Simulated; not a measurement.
# CH₃NO₂Si: single points with varied inputs

Aim: run CH₃NO₂Si under a spread of inputs, and see what each costs and gives.

Program: an electronic-structure code, Gaussian basis. Level of theory: the settings change from run to run. These are calculated values, not measurements.

### 1 The relaxed structure

The structure was relaxed beforehand with PBE0-D4 in a triple-zeta def2 set.

SMILES `N[SiH]1OC1=O`, 8 atoms, charge 0, spin multiplicity 1.

Atoms are counted from 1 here; the program's logs count them from 0.

Bond lengths: N1–Si2 1.678 Å, N1–H6 1.006 Å, N1–H7 1.006 Å, Si2–O3 1.697 Å, Si2–C4 1.814 Å, Si2–H8 1.476 Å, O3–C4 1.396 Å, C4–O5 1.181 Å. Angles: Si2–N1–H6 124.2°, Si2–N1–H7 122.4°, H6–N1–H7 113.4°, N1–Si2–O3 119.8°, N1–Si2–C4 125.8°, N1–Si2–H8 108.1°, O3–Si2–C4 46.7°, O3–Si2–H8 116.7°, C4–Si2–H8 124.7°, Si2–O3–C4 71.0°, Si2–C4–O3 62.2°, Si2–C4–O5 168.9°, O3–C4–O5 128.8°.

### 2 LC-wPBE/aug-cc-pVDZ

Set apart from the defaults: charge +1, multiplicity 2, a grid of angular degree 11.

Contents of in.yaml:

```yaml
crystal:
  periodic: [false, false, false]
  atoms:
    - {symbol: N, position_ang: [-0.866232, 0.394814, 1.116086]}
    - {symbol: Si, position_ang: [0.435849, -0.158712, 0.213245]}
    - {symbol: O, position_ang: [0.912406, 0.680590, -1.182981]}
    - {symbol: C, position_ang: [0.406173, -0.566791, -1.553797]}
    - {symbol: O, position_ang: [0.272516, -1.018619, -2.636708]}
    - {symbol: H, position_ang: [-1.746512, 0.682054, 0.722903]}
    - {symbol: H, position_ang: [-0.828802, 0.483647, 2.117150]}
    - {symbol: H, position_ang: [1.506700, -0.554184, 1.148302]}
basis:
  gaussian: {orbitals: aug-cc-pVDZ, final_grid: {core_spheres: 5, valence_spheres: 4, degree: 11}}
total_charge: 1
magnetization: {spin_polarized: true, initial_magnetization: 1}
hamiltonian: {xc: {name: LC-wPBE}}
output: {forces: true}
```

The run is started by

```sh
$ dft run in.yaml --threads 2 --pin off --events-out ev --progress --plain --max-ram 4352MiB
```

Log, shortened:

```text
Functional definition: LC-wPBE
  name "LC-wPBE"
  cite "Vydrov & Scuseria, J. Chem. Phys. 125, 234109 (2006) doi:10.1063/1.2409292"
  cite "Heyd & Scuseria, J. Chem. Phys. 120, 7274 (2004) doi:10.1063/1.1668634"
  cite "Ernzerhof & Perdew, J. Chem. Phys. 109, 3313 (1998) doi:10.1063/1.476928"
  cite "Perdew, Burke & Ernzerhof, Phys. Rev. Lett. 77, 3865 (1996) doi:10.1103/PhysRevLett.77.3865"
  parent pbe
[...]
1311 factors; their error is unknown
672 factors; integrals over basis functions are off by at most 7.2e-6 eV
[...]
mean field -14532.30538989 eV, -534.0523727280 hartree, gradient 1.7e-5 eV, S^2 0.761518; 0 other end points of the search recorded, 0 dependent functions left out
[...]
reference -14532.30538990 eV, -534.0523727284 hartree; 23, 22 occupied and 123, 124 virtual orbitals, 1311 factors
Total energy: -14532.30538990 eV, -534.0523727284 hartree
Atom 0 at    -0.866232     0.394814     1.116086 Å, force     0.077040    -0.277433    -1.133707 eV/Å
Atom 1 at     0.435849    -0.158712     0.213245 Å, force    -0.017774     1.221593     5.033385 eV/Å
Atom 2 at     0.912406     0.680590    -1.182981 Å, force    -0.668571    -1.472654    -0.700797 eV/Å
Atom 3 at     0.406173    -0.566791    -1.553797 Å, force     0.807342     1.154284    -4.620763 eV/Å
Atom 4 at     0.272516    -1.018619    -2.636708 Å, force    -0.156951    -0.231050     1.537961 eV/Å
Atom 5 at    -1.746512     0.682054     0.722903 Å, force    -0.296887     0.237043    -0.073456 eV/Å
Atom 6 at    -0.828802     0.483647     2.117150 Å, force     0.104297    -0.246380     0.398266 eV/Å
Atom 7 at     1.506700    -0.554184     1.148302 Å, force     0.151504    -0.385403    -0.440888 eV/Å
Dipole moment:    -0.199093    -0.061071     0.687159 e Å
```

Run time: 4 s. Hardware: 2 threads of Intel Xeon Platinum 8488C, shared host; peak memory 0.33 GiB.

Largest force 5.180 eV/Å, ⟨S²⟩ 0.762.

### 3 r2SCANh/x2c-TZVPPall

Options: coordinates scaled by 1.25.

Contents of in.yaml:

```yaml
crystal:
  periodic: [false, false, false]
  atoms:
    - {symbol: N, position_ang: [-1.082790, 0.493518, 1.395107]}
    - {symbol: Si, position_ang: [0.544812, -0.198390, 0.266557]}
    - {symbol: O, position_ang: [1.140508, 0.850737, -1.478726]}
    - {symbol: C, position_ang: [0.507717, -0.708488, -1.942247]}
    - {symbol: O, position_ang: [0.340646, -1.273273, -3.295885]}
    - {symbol: H, position_ang: [-2.183141, 0.852567, 0.903628]}
    - {symbol: H, position_ang: [-1.036002, 0.604559, 2.646438]}
    - {symbol: H, position_ang: [1.883375, -0.692730, 1.435378]}
basis:
  gaussian: {orbitals: x2c-TZVPPall}
hamiltonian: {xc: {name: r2SCANh}}
output: {forces: true}
```

Same command.

Log, shortened:

```text
Functional definition: r2SCANh
  name "r2SCANh"
  cite "Bursch, Neugebauer, Ehlert & Grimme, J. Chem. Phys. 156, 134105 (2022) doi:10.1063/5.0086040"
  cite "Furness, Kaplan, Ning, Perdew & Sun, J. Phys. Chem. Lett. 11, 8208 (2020) doi:10.1021/acs.jpclett.0c02405"
  cite "Furness, Kaplan, Ning, Perdew & Sun, J. Phys. Chem. Lett. 11, 9248 (2020) doi:10.1021/acs.jpclett.0c03077"
  parent r2scan
[...]
1116 factors; their error is unknown
[...]
mean field -14557.47180940 eV, -534.9772215866 hartree, gradient 5.2e-5 eV, S^2 0.000000; 0 other end points of the search recorded, 0 dependent functions left out
[...]
reference -14557.47181975 eV, -534.9772219671 hartree; 23, 23 occupied and 185, 185 virtual orbitals, 1116 factors
Total energy: -14557.47181975 eV, -534.9772219671 hartree
Relativity: scalar
Atom 0 at    -1.082790     0.493518     1.395107 Å, force    -0.650963     0.415507     0.496112 eV/Å
Atom 1 at     0.544812    -0.198390     0.266557 Å, force    -0.801535     1.887475    -1.279079 eV/Å
Atom 2 at     1.140508     0.850737    -1.478726 Å, force    -2.581543    -5.568321     1.675091 eV/Å
Atom 3 at     0.507717    -0.708488    -1.942247 Å, force     0.192235    -0.024903    -6.073989 eV/Å
Atom 4 at     0.340646    -1.273273    -3.295885 Å, force     1.364971     4.560927    10.514738 eV/Å
Atom 5 at    -2.183141     0.852567     0.903628 Å, force     4.887816    -1.573870     2.089708 eV/Å
Atom 6 at    -1.036002     0.604559     2.646438 Å, force    -0.149768    -0.559954    -5.468778 eV/Å
Atom 7 at     1.883375    -0.692730     1.435378 Å, force    -2.261213     0.863139    -1.953803 eV/Å
Dipole moment:    -0.271197     0.036897     1.332339 e Å
```

Wall time 4.7 s (2 threads of Intel Xeon Platinum 8488C, shared host); peak memory 0.47 GiB.

Largest force 11.542 eV/Å, dipole 6.53 D.

### 4 wB97X/6-31G*

This run has charge -1, multiplicity 2, atoms shaken by 0.15 Å.

Contents of in.yaml:

```yaml
crystal:
  periodic: [false, false, false]
  atoms:
    - {symbol: N, position_ang: [-0.915862, 0.379050, 0.998731]}
    - {symbol: Si, position_ang: [0.509990, -0.370422, 0.264058]}
    - {symbol: O, position_ang: [0.862833, 0.522521, -1.215236]}
    - {symbol: C, position_ang: [0.152811, -0.619713, -1.611712]}
    - {symbol: O, position_ang: [0.202622, -1.038447, -2.766605]}
    - {symbol: H, position_ang: [-2.047052, 0.787870, 0.683386]}
    - {symbol: H, position_ang: [-0.983819, 0.700450, 2.260576]}
    - {symbol: H, position_ang: [1.435541, -0.765064, 1.203852]}
basis:
  gaussian: {orbitals: "6-31G*"}
total_charge: -1
magnetization: {spin_polarized: true, initial_magnetization: 1}
hamiltonian: {xc: {name: wB97X}}
output: {forces: true}
```

The command is unchanged.

Log, shortened:

```text
Functional definition: wB97X
  name "wB97X"
  cite "Chai & Head-Gordon, J. Chem. Phys. 128, 084106 (2008) doi:10.1063/1.2834918"
  cite "Becke, J. Chem. Phys. 107, 8554 (1997) doi:10.1063/1.475007"
[...]
  # The coefficients of nought are those of the uniform gas.
[...]
      + exact_x_lr(omega)
[...]
      + integral(e_c_pw_opposite_spin*poly(b97_u_opposite, 1, cos1, cos2, cos3, cos4))
796 factors; integrals over basis functions are off by at most 1.0e-3 eV
214 factors; integrals over basis functions are off by at most 6.7e-6 eV
[...]
mean field -14541.36096434 eV, -534.3851589511 hartree, gradient 1.6e-5 eV, S^2 0.768083; 4 other end points of the search recorded, 0 dependent functions left out
[...]
reference -14541.36094549 eV, -534.3851582584 hartree; 24, 23 occupied and 61, 62 virtual orbitals, 796 factors
Total energy: -14541.36094549 eV, -534.3851582584 hartree
Atom 0 at    -0.915862     0.379050     0.998731 Å, force    -5.141560     3.537226     5.253073 eV/Å
Atom 1 at     0.509990    -0.370422     0.264058 Å, force    -3.427832    -0.712140    -3.449403 eV/Å
Atom 2 at     0.862833     0.522521    -1.215236 Å, force     1.331244     0.437994     1.243495 eV/Å
Atom 3 at     0.152811    -0.619713    -1.611712 Å, force    -1.150207    -0.187212    -1.112937 eV/Å
Atom 4 at     0.202622    -1.038447    -2.766605 Å, force     0.204729    -0.031710     0.589653 eV/Å
Atom 5 at    -2.047052     0.787870     0.683386 Å, force     5.291332    -2.202347     0.557345 eV/Å
Atom 6 at    -0.983819     0.700450     2.260576 Å, force     0.773305    -1.473969    -5.231376 eV/Å
Atom 7 at     1.435541    -0.765064     1.203852 Å, force     2.118989     0.632158     2.150149 eV/Å
Dipole moment:    -0.235015     0.386688     0.899311 e Å
```

It took 7.5 s on 2 threads of Intel Xeon Platinum 8488C, shared host; peak memory 0.33 GiB.

Largest force 8.157 eV/Å, ⟨S²⟩ 0.768.

### 5 B3LYP/6-31++G**

Options: atoms shaken by 0.15 Å.

Contents of in.yaml:

```yaml
crystal:
  periodic: [false, false, false]
  atoms:
    - {symbol: N, position_ang: [-0.835637, 0.455916, 1.117351]}
    - {symbol: Si, position_ang: [0.474029, -0.123661, 0.347237]}
    - {symbol: O, position_ang: [1.136356, 0.870497, -1.127898]}
    - {symbol: C, position_ang: [0.227033, -0.656814, -1.714611]}
    - {symbol: O, position_ang: [0.239607, -1.108082, -2.652687]}
    - {symbol: H, position_ang: [-1.601798, 0.553705, 0.597394]}
    - {symbol: H, position_ang: [-0.926103, 0.532635, 1.972670]}
    - {symbol: H, position_ang: [1.450901, -0.456756, 0.795717]}
basis:
  gaussian: {orbitals: "6-31++G**"}
hamiltonian: {xc: {name: B3LYP}}
output: {forces: true}
```

Launched as before.

Log, shortened:

```text
Functional definition: B3LYP
  name "B3LYP"
  cite "Stephens, Devlin, Chabalowski & Frisch, J. Phys. Chem. 98, 11623 (1994) doi:10.1021/j100096a001"
  cite "Becke, Phys. Rev. A 38, 3098 (1988) doi:10.1103/PhysRevA.38.3098"
  cite "Lee, Yang & Parr, Phys. Rev. B 37, 785 (1988) doi:10.1103/PhysRevB.37.785"
  cite "Vosko, Wilk & Nusair, Can. J. Phys. 58, 1200 (1980) doi:10.1139/p80-159"
[...]
1034 factors; integrals over basis functions are off by at most 9.4e-4 eV
[...]
mean field -14542.24661859 eV, -534.4177061446 hartree, gradient 3.0e-5 eV, S^2 0.000000; 0 other end points of the search recorded, 0 dependent functions left out
[...]
reference -14542.24692929 eV, -534.4177175623 hartree; 23, 23 occupied and 94, 94 virtual orbitals, 1034 factors
Total energy: -14542.24692929 eV, -534.4177175623 hartree
Atom 0 at    -0.835637     0.455916     1.117351 Å, force     3.404339    -1.378701    -6.874219 eV/Å
Atom 1 at     0.474029    -0.123661     0.347237 Å, force    -9.048105     6.281544   -13.819611 eV/Å
Atom 2 at     1.136356     0.870497    -1.127898 Å, force    -2.235554    -2.878905     1.948757 eV/Å
Atom 3 at     0.227033    -0.656814    -1.714611 Å, force     1.009938     9.320967    21.270684 eV/Å
Atom 4 at     0.239607    -1.108082    -2.652687 Å, force     0.065212    -8.069097   -18.157909 eV/Å
Atom 5 at    -1.601798     0.553705     0.597394 Å, force    -4.047556     0.828430    -2.431090 eV/Å
Atom 6 at    -0.926103     0.532635     1.972670 Å, force    -1.413012     0.995211    11.003731 eV/Å
Atom 7 at     1.450901    -0.456756     0.795717 Å, force    12.264738    -5.099450     7.059657 eV/Å
Dipole moment:    -0.630518    -0.460670     1.076482 e Å
```

It took 2.2 s on 2 threads of Intel Xeon Platinum 8488C, shared host.

Largest force 23.245 eV/Å, dipole 6.39 D.

[end of part 1 of 2]
